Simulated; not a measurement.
# CH₇AlO₂Si: inputs that go wrong

3 inputs were typed for CH₇AlO₂Si. Each is run as it stands; the log then has to tell whether the result can be used.

Method: the settings change from run to run; program: unnamed code, Gaussian basis.

**1. The geometry**

An earlier PBE0-D4 in a triple-zeta def2 set relaxation fixed the geometry.

SMILES `C[SiH](O)[AlH][OH]`, 12 atoms, charge 0, spin multiplicity 1.

Atoms are counted from 1 here; the program's logs count them from 0.

Bond lengths: C1–Si2 1.874 Å, C1–H6 1.093 Å, C1–H7 1.093 Å, C1–H8 1.094 Å, Si2–O3 1.665 Å, Si2–Al4 2.469 Å, Si2–H9 1.491 Å, O3–H10 0.957 Å, Al4–O5 1.702 Å, Al4–H11 1.597 Å, O5–H12 0.956 Å. Angles: Si2–C1–H6 112.0°, Si2–C1–H7 110.5°, Si2–C1–H8 109.9°, H6–C1–H7 108.2°, H6–C1–H8 107.8°, H7–C1–H8 108.3°, C1–Si2–O3 111.5°, C1–Si2–Al4 111.9°, C1–Si2–H9 107.7°, O3–Si2–Al4 111.7°, O3–Si2–H9 103.8°, Al4–Si2–H9 109.8°, Si2–O3–H10 117.5°, Si2–Al4–O5 115.5°, Si2–Al4–H11 126.4°, O5–Al4–H11 118.1°, Al4–O5–H12 123.4°.

**2. Try 1**

The input, in.yaml:

```yaml
crystal:
  periodic: [false, false, false]
  atoms:
    - {symbol: C, position_ang: [-1.302839, 0.820857, 1.017018]}
    - {symbol: Si, position_ang: [0.397903, 0.787057, 0.229588]}
    - {symbol: O, position_ang: [1.599305, 0.998480, 1.363472]}
    - {symbol: Al, position_ang: [0.754610, -1.256962, -1.107931]}
    - {symbol: O, position_ang: [-0.362560, -1.513076, -2.366271]}
    - {symbol: H, position_ang: [-1.454909, -0.019269, 1.699216]}
    - {symbol: H, position_ang: [-1.446507, 1.747574, 1.578838]}
    - {symbol: H, position_ang: [-2.072531, 0.766102, 0.241448]}
    - {symbol: H, position_ang: [0.515994, 1.990071, -0.643861]}
    - {symbol: H, position_ang: [1.870363, 0.231763, 1.868121]}
    - {symbol: H, position_ang: [1.903193, -2.344518, -0.887639]}
    - {symbol: H, position_ang: [-0.325121, -2.263279, -2.957998]}
basis:
  gaussian: {orbitals: def2-mTZVP}
total_charge: -2
hamiltonian: {xc: {name: BHLYP}, dispersion: d3bj}
scf: {lower_state_search: off}
output: {forces: true}
```

On the command line:

```sh
$ dft run in.yaml --threads 4 --pin off --events-out ev --progress --plain --max-ram 10444MiB
```

Standard output (excerpt; [...] marks lines left out):

```text
Functional definition: BHLYP
  name "BHLYP"
  cite "Becke, J. Chem. Phys. 98, 1372 (1993) doi:10.1063/1.464304"
  cite "Becke, Phys. Rev. A 38, 3098 (1988) doi:10.1103/PhysRevA.38.3098"
  cite "Lee, Yang & Parr, Phys. Rev. B 37, 785 (1988) doi:10.1103/PhysRevB.37.785"
[...]
1225 factors; integrals over basis functions are off by at most 1.0e-3 eV
[...]
mean field -19715.74074531 eV, -724.5401085810 hartree, gradient 5.4e-6 eV, S^2 0.000000; 0 other end points of the search recorded, 0 dependent functions left out
[...]
reference -19715.74097192 eV, -724.5401169089 hartree; 29, 29 occupied and 103, 103 virtual orbitals, 1225 factors
Total energy: -19716.09305380 eV, -724.5530556792 hartree
Atom 0 at    -1.302839     0.820857     1.017018 Å, force    -0.561989     0.519558     0.358019 eV/Å
Atom 1 at     0.397903     0.787057     0.229588 Å, force     0.602711    -2.524561    -1.618623 eV/Å
Atom 2 at     1.599305     0.998480     1.363472 Å, force     0.572052     1.125250     0.891039 eV/Å
Atom 3 at     0.754610    -1.256962    -1.107931 Å, force     1.122149     0.897209     1.860195 eV/Å
Atom 4 at    -0.362560    -1.513076    -2.366271 Å, force    -1.634772    -0.748111    -1.828754 eV/Å
Atom 5 at    -1.454909    -0.019269     1.699216 Å, force     0.269964     0.141614    -0.273494 eV/Å
Atom 6 at    -1.446507     1.747574     1.578838 Å, force    -0.288593     0.266082     0.154969 eV/Å
Atom 7 at    -2.072531     0.766102     0.241448 Å, force    -0.001279    -0.005639     0.071260 eV/Å
Atom 8 at     0.515994     1.990071    -0.643861 Å, force    -0.204364     0.748351     0.510522 eV/Å
Atom 9 at     1.870363     0.231763     1.868121 Å, force    -0.364964    -0.393787    -0.317410 eV/Å
Atom 10 at     1.903193    -2.344518    -0.887639 Å, force     0.324451    -0.284122    -0.163880 eV/Å
Atom 11 at    -0.325121    -2.263279    -2.957998 Å, force     0.164634     0.258155     0.356157 eV/Å
Dipole moment:    -0.492144     0.589919     0.259072 e Å
Checks for a lower state left out: stability, starts, cluster_reference, orbital_swaps, neighbouring_geometries, increment
```

It took 2.4 s on 4 threads of Arm Neoverse V1, shared host.

**Diagnosis.** The run converged, but a converged run isn't a right one. The charge is far from anything that the molecule holds. It asks for charge -2; the species has 0. Its energy belongs to another ion. To mend it, type the charge that the molecule really has.

**3. Try 2**

The input, in.yaml:

```yaml
crystal:
  periodic: [false, false, false]
  atoms:
    - {symbol: C, position_ang: [-1.302839, 0.820857, 1.017018]}
    - {symbol: Si, position_ang: [0.397903, 0.787057, 0.229588]}
    - {symbol: O, position_ang: [1.599305, 0.998480, 1.363472]}
    - {symbol: Al, position_ang: [0.754610, -1.256962, -1.107931]}
    - {symbol: O, position_ang: [-1.454909, 0.280731, 1.699216]}
    - {symbol: H, position_ang: [-1.454909, -0.019269, 1.699216]}
    - {symbol: H, position_ang: [-1.446507, 1.747574, 1.578838]}
    - {symbol: H, position_ang: [-2.072531, 0.766102, 0.241448]}
    - {symbol: H, position_ang: [0.515994, 1.990071, -0.643861]}
    - {symbol: H, position_ang: [1.870363, 0.231763, 1.868121]}
    - {symbol: H, position_ang: [1.903193, -2.344518, -0.887639]}
    - {symbol: H, position_ang: [-0.325121, -2.263279, -2.957998]}
basis:
  gaussian: {orbitals: aug-pcseg-2, final_grid: {core_spheres: 20, valence_spheres: 16, degree: 47}}
total_charge: 1
magnetization: {spin_polarized: true, initial_magnetization: 1}
hamiltonian: {xc: {name: B97}}
scf: {lower_state_search: off}
```

Launched as before.

Standard output (excerpt; [...] marks lines left out):

```text
Functional definition: B97
  name "B97"
  cite "Becke, J. Chem. Phys. 107, 8554 (1997) doi:10.1063/1.475007"
[...]
      + integral(e_c_pw_opposite_spin*poly(b97_u_opposite, cos0, cos1, cos2))
[...]
1700 factors; their error is unknown
[...]
mean field -19592.34823111 eV, -720.0055173228 hartree, gradient 2.5e-6 eV, S^2 0.812329; 0 other end points of the search recorded, 0 dependent functions left out
reference -19592.34828474 eV, -720.0055192936 hartree; 28, 27 occupied and 371, 372 virtual orbitals, 1700 factors
Total energy: -19592.34828474 eV, -720.0055192936 hartree
Checks for a lower state left out: stability, starts, cluster_reference, orbital_swaps, neighbouring_geometries, increment
```

It took 36 s on 4 threads of Arm Neoverse V1, shared host; peak memory 2 GiB.

Diagnosis: The run converged, but a converged run isn't a right one. One atom was put on top of another. The shortest distance is 0.30 Å (O5–H6), against 0.96 Å in the relaxed molecule. It also asks for charge 1 and multiplicity 2, another species or state than the molecule above. Its energy is no property of the relaxed molecule. Fix: restore the atom's position, and set charge and spin to those of the species named.

**4. Try 3**

The input, in.yaml:

```yaml
crystal:
  periodic: [false, false, false]
  atoms:
    - {symbol: C, position_ang: [-0.990511, 0.887149, 1.159411]}
    - {symbol: Si, position_ang: [0.238909, 0.692382, 0.092026]}
    - {symbol: O, position_ang: [1.561519, 1.007301, 1.429808]}
    - {symbol: D, position_ang: [0.810444, -1.256722, -1.209755]}
    - {symbol: O, position_ang: [-0.596633, -1.644665, -2.053476]}
    - {symbol: H, position_ang: [-1.369012, 0.264783, 1.542056]}
    - {symbol: H, position_ang: [-1.461917, 1.643469, 1.569713]}
    - {symbol: H, position_ang: [-2.179856, 0.819006, 0.222578]}
    - {symbol: H, position_ang: [0.603426, 2.020071, -0.670576]}
    - {symbol: H, position_ang: [1.920817, 0.051933, 1.933244]}
    - {symbol: H, position_ang: [1.833182, -2.278649, -0.832640]}
    - {symbol: H, position_ang: [-0.447434, -2.268154, -2.778296]}
basis:
  gaussian: {orbitals: def2-SVP}
hamiltonian: {xc: {name: wPBEh}}
```

The command is unchanged.

Standard output:

```text
Error: YAML parse error: error: line 7 column 16: `D` is not an element symbol (H … Og, case-exact)
 --> <input>:7:16
  |
5 |     - {symbol: Si, position_ang: [0.238909, 0.692382, 0.092026]}
6 |     - {symbol: O, position_ang: [1.561519, 1.007301, 1.429808]}
7 |     - {symbol: D, position_ang: [0.810444, -1.256722, -1.209755]}
  |                ^ `D` is not an element symbol (H … Og, case-exact)
8 |     - {symbol: O, position_ang: [-0.596633, -1.644665, -2.053476]}
9 |     - {symbol: H, position_ang: [-1.369012, 0.264783, 1.542056]}
  |
```

Run time: 0.05 s. Hardware: 4 threads of Arm Neoverse V1, shared host.

Diagnosis: The program refused the input. An element symbol is wrong. Its coordinates are also moved off the relaxed structure (shortest distance 0.82 Å, against 0.96 Å), and have to be restored too. Cure: correct the symbol.

**5. Summary**

| try | level | ended | cause | time |
| --- | --- | --- | --- | --- |
| 1 | BHLYP/def2-mTZVP | converged | the charge is far from anything that the molecule holds | 2.4 s |
| 2 | B97/aug-pcseg-2 | converged | one atom was put on top of another | 36 s |
| 3 | wPBEh/def2-SVP | refused | an element symbol is wrong | 0.05 s |

**Reading.** 2 converged, 1 refused. A refusal costs next to no computing time. The dangerous case is the input that converges on a wrong geometry, charge, spin, basis or grid: often only a look at the input shows it.
